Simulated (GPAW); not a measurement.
# Cd2S (P3m1) in GPAW: a series of runs

One crystal, Cd2S, is run at these levels: LDA, PBE, PBEsol; tasks: equation of state, band structure.

Everything below comes from runs of GPAW 26.7.0. Logs are shortened: lines on timing, memory, paths and dates and some standing lists are left out, and cuts for length are marked. The log counts tension as positive stress, the text compression.

## Step 1: The crystal as given

Symmetry: P3m1, No. 156, trigonal system. Conventional cell: a = 3.963 Å, b = 3.963 Å, c = 5.809 Å, α = 90.00°, β = 90.00°, γ = 120.00°. Cd (site symmetry 3m) is surrounded by 1 S at 2.52 Å. Around Cd (site symmetry 3m) lie 3 S at 2.60 Å. Around S (site symmetry 3m) lie 4 Cd at 2.52 to 2.60 Å.

The cell comes from a database or a generator and needn't be the stable form of this composition.

## Step 2: Equation of state, LDA

File run.py:

```python
from ase import Atoms
from ase.eos import EquationOfState
from ase.io import Trajectory
from ase.units import GPa
from gpaw import GPAW, PW

atoms = Atoms(['Cd', 'Cd', 'S'],
              cell=[[3.962670049, 0.0, 0.0],
                    [-1.9813350245, 3.4317729293, 0.0],
                    [0.0, 0.0, 5.809192]],
              scaled_positions=[[0.3333333333, 0.6666666667, 0.932717],
                                [0.6666666667, 0.3333333333, 0.578735],
                                [0.3333333333, 0.6666666667, 0.365705]],
              pbc=True)

traj = Trajectory('eos.traj', 'w')
volumes, energies = [], []
for x in [0.94, 0.96, 0.98, 1.0, 1.02, 1.04, 1.06]:
    a = atoms.copy()
    a.set_cell(atoms.cell * x**(1 / 3), scale_atoms=True)
    calc = GPAW(mode=PW(600),
                xc='LDA',
                kpts={'size': (6, 6, 4), 'gamma': True},
                occupations={'name': 'fermi-dirac', 'width': 0.05},
                nbands=26,
                convergence={'density': 1e-05, 'energy': 1e-05},
                maxiter=150,
                txt=f'eos-{x:.2f}.txt')
    a.calc = calc
    energies.append(a.get_potential_energy(force_consistent=True))
    volumes.append(a.get_volume())
    p = -a.get_stress()[:3].mean() / GPa
    calc.write(f'eos-{x:.2f}.gpw')
    traj.write(a)
    print(f'{x:.2f} {volumes[-1]:10.4f} A^3 {energies[-1]:14.6f} eV {p:9.3f} GPa', flush=True)

v0, e0, B = EquationOfState(volumes, energies, eos='birchmurnaghan').fit()
print(f'V0 = {v0:.4f} A^3, E0 = {e0:.6f} eV, B0 = {B / GPa:.2f} GPa')
```

Potentials or basis: the program's PAW data sets (release 1.2.1) made for this functional, pw.

Run with:

```console
$ OMP_NUM_THREADS=1 python run.py
```

Output:

```text
__  _  _
 | _ |_)|_||  |
 |__||  | ||/\| - 26.7.0

Input parameters:
  mode=PW(ecut=600.0),
  convergence={'density': 1e-05, 'energy': 1e-05},
  kpts=MonkhorstPack(size=(6, 6, 4), gamma=True),
  maxiter=150,
  nbands=26,
  occupations=Occupations(name='fermi-dirac', width=0.05),
  xc=XC(name='LDA')

Diagonalizing LCAO Hamiltonian
Converting LCAO to pw mode

        Cd

            Cd
        S

Atoms  # Å, Bohr magnetons
|   | symbol |         x |        y |        z |    initial magnetic moments |
|---|--------|-----------|----------|----------|-----------------------------|
| 0 |     Cd | -0.000000 | 2.241145 | 5.307723 | ( 0.0000,  0.0000,  0.0000) |
| 1 |     Cd |  1.940888 | 1.120572 | 3.293352 | ( 0.0000,  0.0000,  0.0000) |
| 2 |      S | -0.000000 | 2.241145 | 2.081082 | ( 0.0000,  0.0000,  0.0000) |

Unit cell  # Å
| periodic |         x |        y |        z |  lengths |     angles |
|----------|-----------|----------|----------|----------|------------|
|      yes |  3.881777 | 0.000000 | 0.000000 | 3.881777 |  90.000000 |
|      yes | -1.940888 | 3.361717 | 0.000000 | 3.881777 |  90.000000 |
|      yes |  0.000000 | 0.000000 | 5.690604 | 5.690604 | 120.000000 |

Number of symmetries: 6
Symmetry operations  # r_c * U_cc + t_c -> r_c
|   | kind |            matrix            |
|---|------|------------------------------|
| 0 |  σ   |  1, 1, 0,  0,-1, 0,  0, 0, 1 |
| 1 |  E   |  1, 0, 0,  0, 1, 0,  0, 0, 1 |
| 2 |  C3  |  0, 1, 0, -1,-1, 0,  0, 0, 1 |
| 3 |  σ   |  0,-1, 0, -1, 0, 0,  0, 0, 1 |
| 4 |  σ   | -1, 0, 0,  1, 1, 0,  0, 0, 1 |
| 5 |  C3  | -1,-1, 0,  1, 0, 0,  0, 0, 1 |

BZ-sampling:
  Number of BZ points: 144
  Number of IBZ points: 24

  Monkhorst-Pack size: [6, 6, 4]
  Monkhorst-Pack shift: [0.08333333333333333, 0.08333333333333333, 0.125]

K-points  # in reciprocal-cell coordinates
|     |                                coordinates |     weight |
|-----|--------------------------------------------|------------|
|   0 | (  0.00000000,   0.00000000,   0.00000000) | 0.00694444 |
|   1 | (  0.00000000,   0.00000000,   0.25000000) | 0.01388889 |
|   2 | (  0.00000000,   0.00000000,   0.50000000) | 0.00694444 |
|   3 | (  0.16666667,   0.00000000,  -0.25000000) | 0.04166667 |
|   4 | (  0.16666667,   0.00000000,   0.00000000) | 0.04166667 |
|   5 | (  0.16666667,   0.00000000,   0.25000000) | 0.04166667 |
|   6 | (  0.16666667,   0.00000000,   0.50000000) | 0.04166667 |
|   7 | (  0.33333333,  -0.16666667,   0.00000000) | 0.04166667 |
|   8 | (  0.33333333,  -0.16666667,   0.25000000) | 0.08333333 |
|   9 | (  0.33333333,  -0.16666667,   0.50000000) | 0.04166667 |
| ... |                                            |            |
|  23 | (  0.50000000,   0.50000000,   0.50000000) | 0.02083333 |

Plane wave coefficients: 2502
Cutoff: 600.0 eV

Spin-components: 1 (collinear spins)
Bands:           26
Projectors:      17
Spin-degeneracy: 2
Datatype:        complex128

Parallelization:
  kpt:    1
  domain: 1
  band:   1

Density:
  Valence electrons: 30.0
  Components: 1
  Grid points: [24 24 35]
  Charge: 0.0  # |e|

Potential:
  Grid points: [24 24 35]

species:
  Cd:
    name:    Cadmium
    Z:       48.0
    valence: 12
    core:    36
    charge:  0.0  # [|e|]
    compensation charges:
      type: gauss
      rc: 0.38  # [Å]
      lmax: 2
    cutoffs:
      filter: 2.12  # [Å]
      core: 2.62  # [Å]
    projectors
    | kind |    occ | energy [eV] | rcut [Å] |
    |------|--------|-------------|----------|
    |   5s |  2.000 |      -5.950 |    1.191 |
    |   5p |  0.000 |      -1.328 |    1.228 |
    |   4d | 10.000 |     -11.904 |    1.164 |
    |    s |        |      21.261 |    1.191 |
    |    p |        |      25.883 |    1.228 |
    |    d |        |      15.307 |    1.164 |

    Using partial waves for Cd as LCAO basis

  S:
    name:    Sulfur
    Z:       16.0
    valence: 6
    core:    10
    charge:  0.0  # [|e|]
    compensation charges:
      type: gauss
      rc: 0.24  # [Å]
      lmax: 2
    cutoffs:
      filter: 1.77  # [Å]
      core: 1.66  # [Å]
    projectors
    | kind |    occ | energy [eV] | rcut [Å] |
    |------|--------|-------------|----------|
    |   3s |  2.000 |     -17.278 |    0.974 |
    |   3p |  4.000 |      -7.106 |    0.979 |
    |    s |        |       9.933 |    0.974 |
    |    p |        |      20.105 |    0.979 |
    |    d |        |       0.000 |    0.900 |

    Using partial waves for S as LCAO basis

Reference energy: -314896.517247  # eV

eigensolver:
  PPCG
  Converge bands: occupied
  niter=2

density mixing:
  MSR1-Mixer
  Pratt-step length: 0.05
  Maximum mixing coefficient: 0.75
  Old densities: 10
  SVD Regularization: 0.005
  Good broyden scale: 1.0
  Trust region scale: 1.0
  Backstep threshold: 4.0
  History deletion threshold: 6.0
  Fourier metric: weight=20.0, sigma=0.015

occupation numbers:
  Fermi-Dirac:
    width: 0.0500  # eV

poisson solver:
  ecut: 4800.0  # eV

xc functional:
  name: None

convergence criteria:
[... 6 lines left out ...]
|iter     | |      energy | eigst |  dens |
|---------|-|-------------|-------|-------|
|iter:   1| |   -9.278519 | -0.36 |       |
|iter:   2| |   -9.102166 | -2.15 | -1.26 |
|iter:   3| |   -8.584452 | -1.68 | -1.31 |
|iter:   4| |   -8.574297 | -3.43 | -1.78 |
|iter:   5| |   -8.571512 | -3.91 | -2.14 |
|iter:   6| |   -8.571260 | -4.79 | -2.96 |
|iter:   7| |   -8.571264c| -6.04 | -3.44 |
|iter:   8| |   -8.571265c| -7.07 | -3.97 |
|iter:   9| |   -8.571265c| -7.48c| -4.49 |
|iter:  10| |   -8.571265c| -8.06c| -5.01c|

Converged in 10 steps
Energy contributions relative to reference atoms: (reference = -314896.517247)

Energy contributions:
  Kinetic:          16.268168
  Coulomb:         -13.710628
  Zero:              0.210890
  External:          0.000000
  Xc:              -11.338108
  Entropy:          -0.003176
  Spinorbit:         0.000000
  ----------------------------
  Free energy:      -8.572853
  Extrapolated:     -8.571265

dipole moment: (-1.120659, 0.646992, 11.087590)  # |e|*Ang

Fermi level: 4.551
Eigenvalues  # (at kpt = [0.000, 0.000, 0.000])
| band index |      eig [eV] | occ [0-2] |
|------------|---------------|-----------|
|          0 |        -8.575 |     2.000 |
|        ... |               |           |
|          7 |        -3.625 |     2.000 |
|          8 |        -3.625 |     2.000 |
|          9 |        -3.234 |     2.000 |
|         10 |        -3.234 |     2.000 |
|         11 |        -0.322 |     2.000 |
|         12 |         0.451 |     2.000 |
[... 8 lines left out ...]
|         21 |        14.443 |     0.000 |
|         22 |        15.085 |     0.000 |
|        ... |               |           |
|         25 |        16.106 |     0.000 |

Gap: 0.171 eV
Transition (v -> c):
  (s=0, k=15, n=14, [0.33, 0.33, 0.25]) -> (s=0, k=22, n=15, [0.50, 0.50, 0.25])
Direct/indirect transitions are different
Direct gap: 0.605 eV
Transition at: (s=0, k=15, n=14, [0.33, 0.33, 0.25])

Stress tensor  # eV/Ang^3
|        x |         y |        z |
|----------|-----------|----------|
| 0.016464 | -0.000000 | 0.000000 |
| 0.000000 |  0.016464 | 0.000000 |
| 0.000000 |  0.000000 | 0.019750 |

# Writing to eos-0.94.gpw (mode='')
```

Run time: 3.5 min. Hardware: 1 thread of Arm Neoverse V2, shared host; peak memory 0.32 GiB.

What came out:

| Quantity | Value |
| --- | --- |
| Equilibrium volume | 23.48 Å³/atom (rough: see the caveat) |
| Bulk modulus at fixed shape and positions | 60 GPa (rough) |

Energy against volume, from the lowest point:
```csv
volume (Å³/atom),energy (meV/atom)
24.753,0.00
25.280,10.66
25.806,24.11
26.333,39.99
26.860,58.02
27.386,77.91
27.913,99.40
```

Caveat: the minimum lies near or beyond the end of the volumes run; the cell was scaled at fixed shape and fractional positions, which overstates the stiffness of a crystal with free parameters, most of all of layers and chains.

## Step 3: Band structure, PBE

File run.py:

```python
from ase import Atoms
from ase.dft.bandgap import bandgap
from ase.io import write
from ase.units import GPa
from gpaw import GPAW, PW

atoms = Atoms(['Cd', 'Cd', 'S'],
              cell=[[3.962670049, 0.0, 0.0],
                    [-1.9813350245, 3.4317729293, 0.0],
                    [0.0, 0.0, 5.809192]],
              scaled_positions=[[0.3333333333, 0.6666666667, 0.932717],
                                [0.6666666667, 0.3333333333, 0.578735],
                                [0.3333333333, 0.6666666667, 0.365705]],
              pbc=True)

calc = GPAW(mode=PW(600),
            xc='PBE',
            kpts={'size': (6, 6, 4), 'gamma': True},
            occupations={'name': 'fermi-dirac', 'width': 0.05},
            nbands=26,
            convergence={'density': 1e-05, 'energy': 1e-05},
            maxiter=150,
            txt='gpaw.txt')
atoms.calc = calc
energy = atoms.get_potential_energy()
forces = atoms.get_forces()
stress = atoms.get_stress()
calc.write('gs.gpw')
write('result.traj', atoms)
print(f'Energy: {energy:.6f} eV')
print('Forces (eV/A):')
print(forces.round(4))
print('Stress (GPa):', (stress / GPa).round(3))
print('Fermi level:', round(calc.get_fermi_level(), 4), 'eV')
print(f'Gap: {bandgap(calc)[0]:.4f} eV, direct: {bandgap(calc, direct=True)[0]:.4f} eV')

path = atoms.cell.bandpath('GMKGALHA,LM,KH', npoints=60, eps=1e-4)
bs_calc = calc.fixed_density(kpts=path, symmetry='off', nbands=42,
                             convergence={'bands': 'CBM+6.0', 'eigenstates': 1e-6}, txt='bands.txt')
bs = bs_calc.band_structure()
bs.write('bs.json')
print(f'Gap on the path: {bandgap(bs_calc)[0]:.4f} eV')
```

Potentials or basis: GPAW PAW data sets (gpaw-data 1.2.1), pw.

Run with:

```console
$ OMP_NUM_THREADS=1 python run.py
```

Run time: 91 s. Hardware: 1 thread of Arm Neoverse V2, shared host; peak memory 0.36 GiB.

It converged, with:

```
Free energy             : -6.6131 eV
Pressure                : -0.5 GPa
Largest force           : 0.060 eV/Å
Band gap along the path : none (metal or under the smearing width)
```

Forces on the atoms (eV/Å):
```
Cd   0.000  0.000  0.046
Cd   0.000  0.000 -0.060
S    0.000  0.000  0.014
```

Stress tensor (GPa, compression positive):
```
-0.43  0.00  0.00
 0.00 -0.43  0.00
 0.00  0.00 -0.54
```

Levels at the corners of the path, in eV from the Fermi level:
```csv
point,band 11,band 12,band 13,band 14,band 15,band 16,band 17,band 18,band 19,band 20
Γ,-7.83,-4.69,-3.91,-0.95,-0.95,2.97,4.80,6.55,6.55,8.01
M,-7.68,-4.67,-3.22,-1.82,-1.47,0.34,2.95,4.52,5.55,7.18
K,-7.61,-4.36,-3.18,-3.01,-0.63,0.61,2.28,3.91,4.53,7.06
Γ,-7.83,-4.69,-3.91,-0.95,-0.95,2.97,4.80,6.55,6.55,8.01
A,-7.85,-6.15,-0.87,-0.87,-0.44,0.93,4.51,6.12,6.12,7.67
L,-7.69,-4.26,-3.94,-1.61,-1.20,1.34,3.15,4.22,5.43,6.09
H,-7.56,-4.05,-3.56,-2.79,-0.56,0.89,1.83,4.90,5.41,6.58
A,-7.85,-6.15,-0.87,-0.87,-0.44,0.93,4.51,6.12,6.12,7.67
L,-7.69,-4.26,-3.94,-1.61,-1.20,1.34,3.15,4.22,5.43,6.09
M,-7.68,-4.67,-3.22,-1.82,-1.47,0.34,2.95,4.52,5.55,7.18
K,-7.61,-4.36,-3.18,-3.01,-0.63,0.61,2.28,3.91,4.53,7.06
H,-7.56,-4.05,-3.56,-2.79,-0.56,0.89,1.83,4.90,5.41,6.58
```

## Step 4: Band structure, PBEsol

Edit run.py of step 3 so:

```diff
@@ -4,3 +4,5 @@
 from ase.units import GPa
-from gpaw import GPAW, PW
+from gpaw import GPAW, PW, setup_paths
+
+setup_paths.insert(0, '.')
 
@@ -16,3 +18,3 @@
 calc = GPAW(mode=PW(600),
-            xc='PBE',
+            xc='PBEsol',
             kpts={'size': (6, 6, 4), 'gamma': True},
```

Potentials or basis: PAW data sets generated in the run's folder for this functional, pw.

Run with:

```console
$ gpaw-setup -f PBEsol Cd S
$ OMP_NUM_THREADS=1 python run.py
```

It took 95 s on 1 thread of Arm Neoverse V2, shared host; peak memory 0.36 GiB.

Results (log left out):

| Item | Value |
| --- | --- |
| Free energy | -7.6330 eV |
| Pressure | -3.3 GPa |
| Largest force | 0.125 eV/Å |
| Band gap along the path | none (metal or under the smearing width) |

Forces in eV/Å, atoms in the order of the input:
```
Cd   0.000  0.000  0.028
Cd   0.000  0.000 -0.125
S    0.000  0.000  0.097
```

Stress tensor (GPa, compression positive):
```
-3.03  0.00  0.00
 0.00 -3.03  0.00
 0.00  0.00 -3.94
```

Levels at the corners of the path, in eV from the Fermi level:
```tsv
point	band 12	band 13	band 14	band 15	band 16	band 17	band 18	band 19
Γ	-4.69	-3.91	-0.90	-0.90	2.90	4.75	6.52	6.52
M	-4.68	-3.21	-1.79	-1.47	0.34	2.90	4.44	5.56
K	-4.37	-3.18	-2.99	-0.64	0.62	2.28	3.88	4.46
Γ	-4.69	-3.91	-0.90	-0.90	2.90	4.75	6.52	6.52
A	-6.16	-0.82	-0.82	-0.41	0.88	4.45	6.10	6.10
L	-4.27	-3.93	-1.57	-1.21	1.37	3.09	4.21	5.40
H	-4.05	-3.54	-2.78	-0.57	0.86	1.85	4.86	5.39
A	-6.16	-0.82	-0.82	-0.41	0.88	4.45	6.10	6.10
L	-4.27	-3.93	-1.57	-1.21	1.37	3.09	4.21	5.40
M	-4.68	-3.21	-1.79	-1.47	0.34	2.90	4.44	5.56
K	-4.37	-3.18	-2.99	-0.64	0.62	2.28	3.88	4.46
H	-4.05	-3.54	-2.78	-0.57	0.86	1.85	4.86	5.39
```

## Step 5: Equation of state, PBEsol

File run.py:

```python
from ase import Atoms
from ase.eos import EquationOfState
from ase.io import Trajectory
from ase.units import GPa
from gpaw import GPAW, PW, setup_paths

setup_paths.insert(0, '.')

atoms = Atoms(['Cd', 'Cd', 'S'],
              cell=[[3.962670049, 0.0, 0.0],
                    [-1.9813350245, 3.4317729293, 0.0],
                    [0.0, 0.0, 5.809192]],
              scaled_positions=[[0.3333333333, 0.6666666667, 0.932717],
                                [0.6666666667, 0.3333333333, 0.578735],
                                [0.3333333333, 0.6666666667, 0.365705]],
              pbc=True)

traj = Trajectory('eos.traj', 'w')
volumes, energies = [], []
for x in [0.94, 0.96, 0.98, 1.0, 1.02, 1.04, 1.06]:
    a = atoms.copy()
    a.set_cell(atoms.cell * x**(1 / 3), scale_atoms=True)
    calc = GPAW(mode=PW(600),
                xc='PBEsol',
                kpts={'size': (6, 6, 4), 'gamma': True},
                occupations={'name': 'fermi-dirac', 'width': 0.05},
                nbands=26,
                convergence={'density': 1e-05, 'energy': 1e-05},
                maxiter=150,
                txt=f'eos-{x:.2f}.txt')
    a.calc = calc
    energies.append(a.get_potential_energy(force_consistent=True))
    volumes.append(a.get_volume())
    p = -a.get_stress()[:3].mean() / GPa
    calc.write(f'eos-{x:.2f}.gpw')
    traj.write(a)
    print(f'{x:.2f} {volumes[-1]:10.4f} A^3 {energies[-1]:14.6f} eV {p:9.3f} GPa', flush=True)

v0, e0, B = EquationOfState(volumes, energies, eos='birchmurnaghan').fit()
print(f'V0 = {v0:.4f} A^3, E0 = {e0:.6f} eV, B0 = {B / GPa:.2f} GPa')
```

Run with:

```console
$ gpaw-setup -f PBEsol Cd S
$ OMP_NUM_THREADS=1 python run.py
```

Wall time 3.4 min (1 thread of Arm Neoverse V2, shared host); peak memory 0.4 GiB.

Results (log left out):

```
Equilibrium volume                        : 24.44 Å³/atom (rough: see the caveat)
Bulk modulus at fixed shape and positions : 53 GPa (rough)
```

Energy against volume, from the lowest point:
| volume (Å³/atom) | energy (meV/atom) |
| --- | --- |
| 24.753 | 0.00 |
| 25.280 | 3.82 |
| 25.806 | 10.72 |
| 26.333 | 20.30 |
| 26.860 | 32.28 |
| 27.386 | 46.33 |
| 27.913 | 62.21 |

Caveat: the minimum lies near or beyond the end of the volumes run; the cell was scaled at fixed shape and fractional positions, which overstates the stiffness of a crystal with free parameters, most of all of layers and chains.

## Step 6: The reference run

An earlier run on the cell as given: functional PBE; potentials or basis GPAW PAW data sets (gpaw-data 1.2.1); cutoff 600 eV; basis pw; k mesh 8 × 8 × 5; occupations fermi-dirac, width 0.05 eV; no spin polarisation.

- Pressure: -0.4 GPa
- Largest force: 0.072 eV/Å
- Band gap on the k mesh: 0.24 eV, indirect (least direct gap 0.57 eV)

## Step 7: The runs side by side

| task | level | potentials or basis | k mesh | band path | band points | pressure (GPa) | largest force (eV/Å) |
| --- | --- | --- | --- | --- | --- | --- | --- |
| equation of state | LDA | the program's PAW data sets (release 1.2.1) made for this functional, pw | 6 × 6 × 4 | - | - | - | - |
| band structure | PBE | GPAW PAW data sets (gpaw-data 1.2.1), pw | 6 × 6 × 4 | GMKGALHA,LM,KH | 60 | -0.5 | 0.06 |
| band structure | PBEsol | PAW data sets generated in the run's folder for this functional, pw | 6 × 6 × 4 | GMKGALHA,LM,KH | 60 | -3.3 | 0.12 |
| equation of state | PBEsol | PAW data sets generated in the run's folder for this functional, pw | 6 × 6 × 4 | - | - | - | - |
| single point | PBE | GPAW PAW data sets (gpaw-data 1.2.1), pw | 8 × 8 × 5 | - | - | -0.4 | 0.07 |

Alike in all rows: no spin polarisation; cell as given; cutoff (eV) 600; smearing fermi-dirac 0.05 eV.

Caveats: the minimum lies near or beyond the end of the volumes run (some runs); the cell was scaled at fixed shape and fractional positions, which overstates the stiffness of a crystal with free parameters, most of all of layers and chains (some runs); an odd mesh through Γ misses points on the zone boundary, where band edges often lie (some runs).

Total energies depend on the potentials used, so only differences within one code and one set of settings carry meaning.
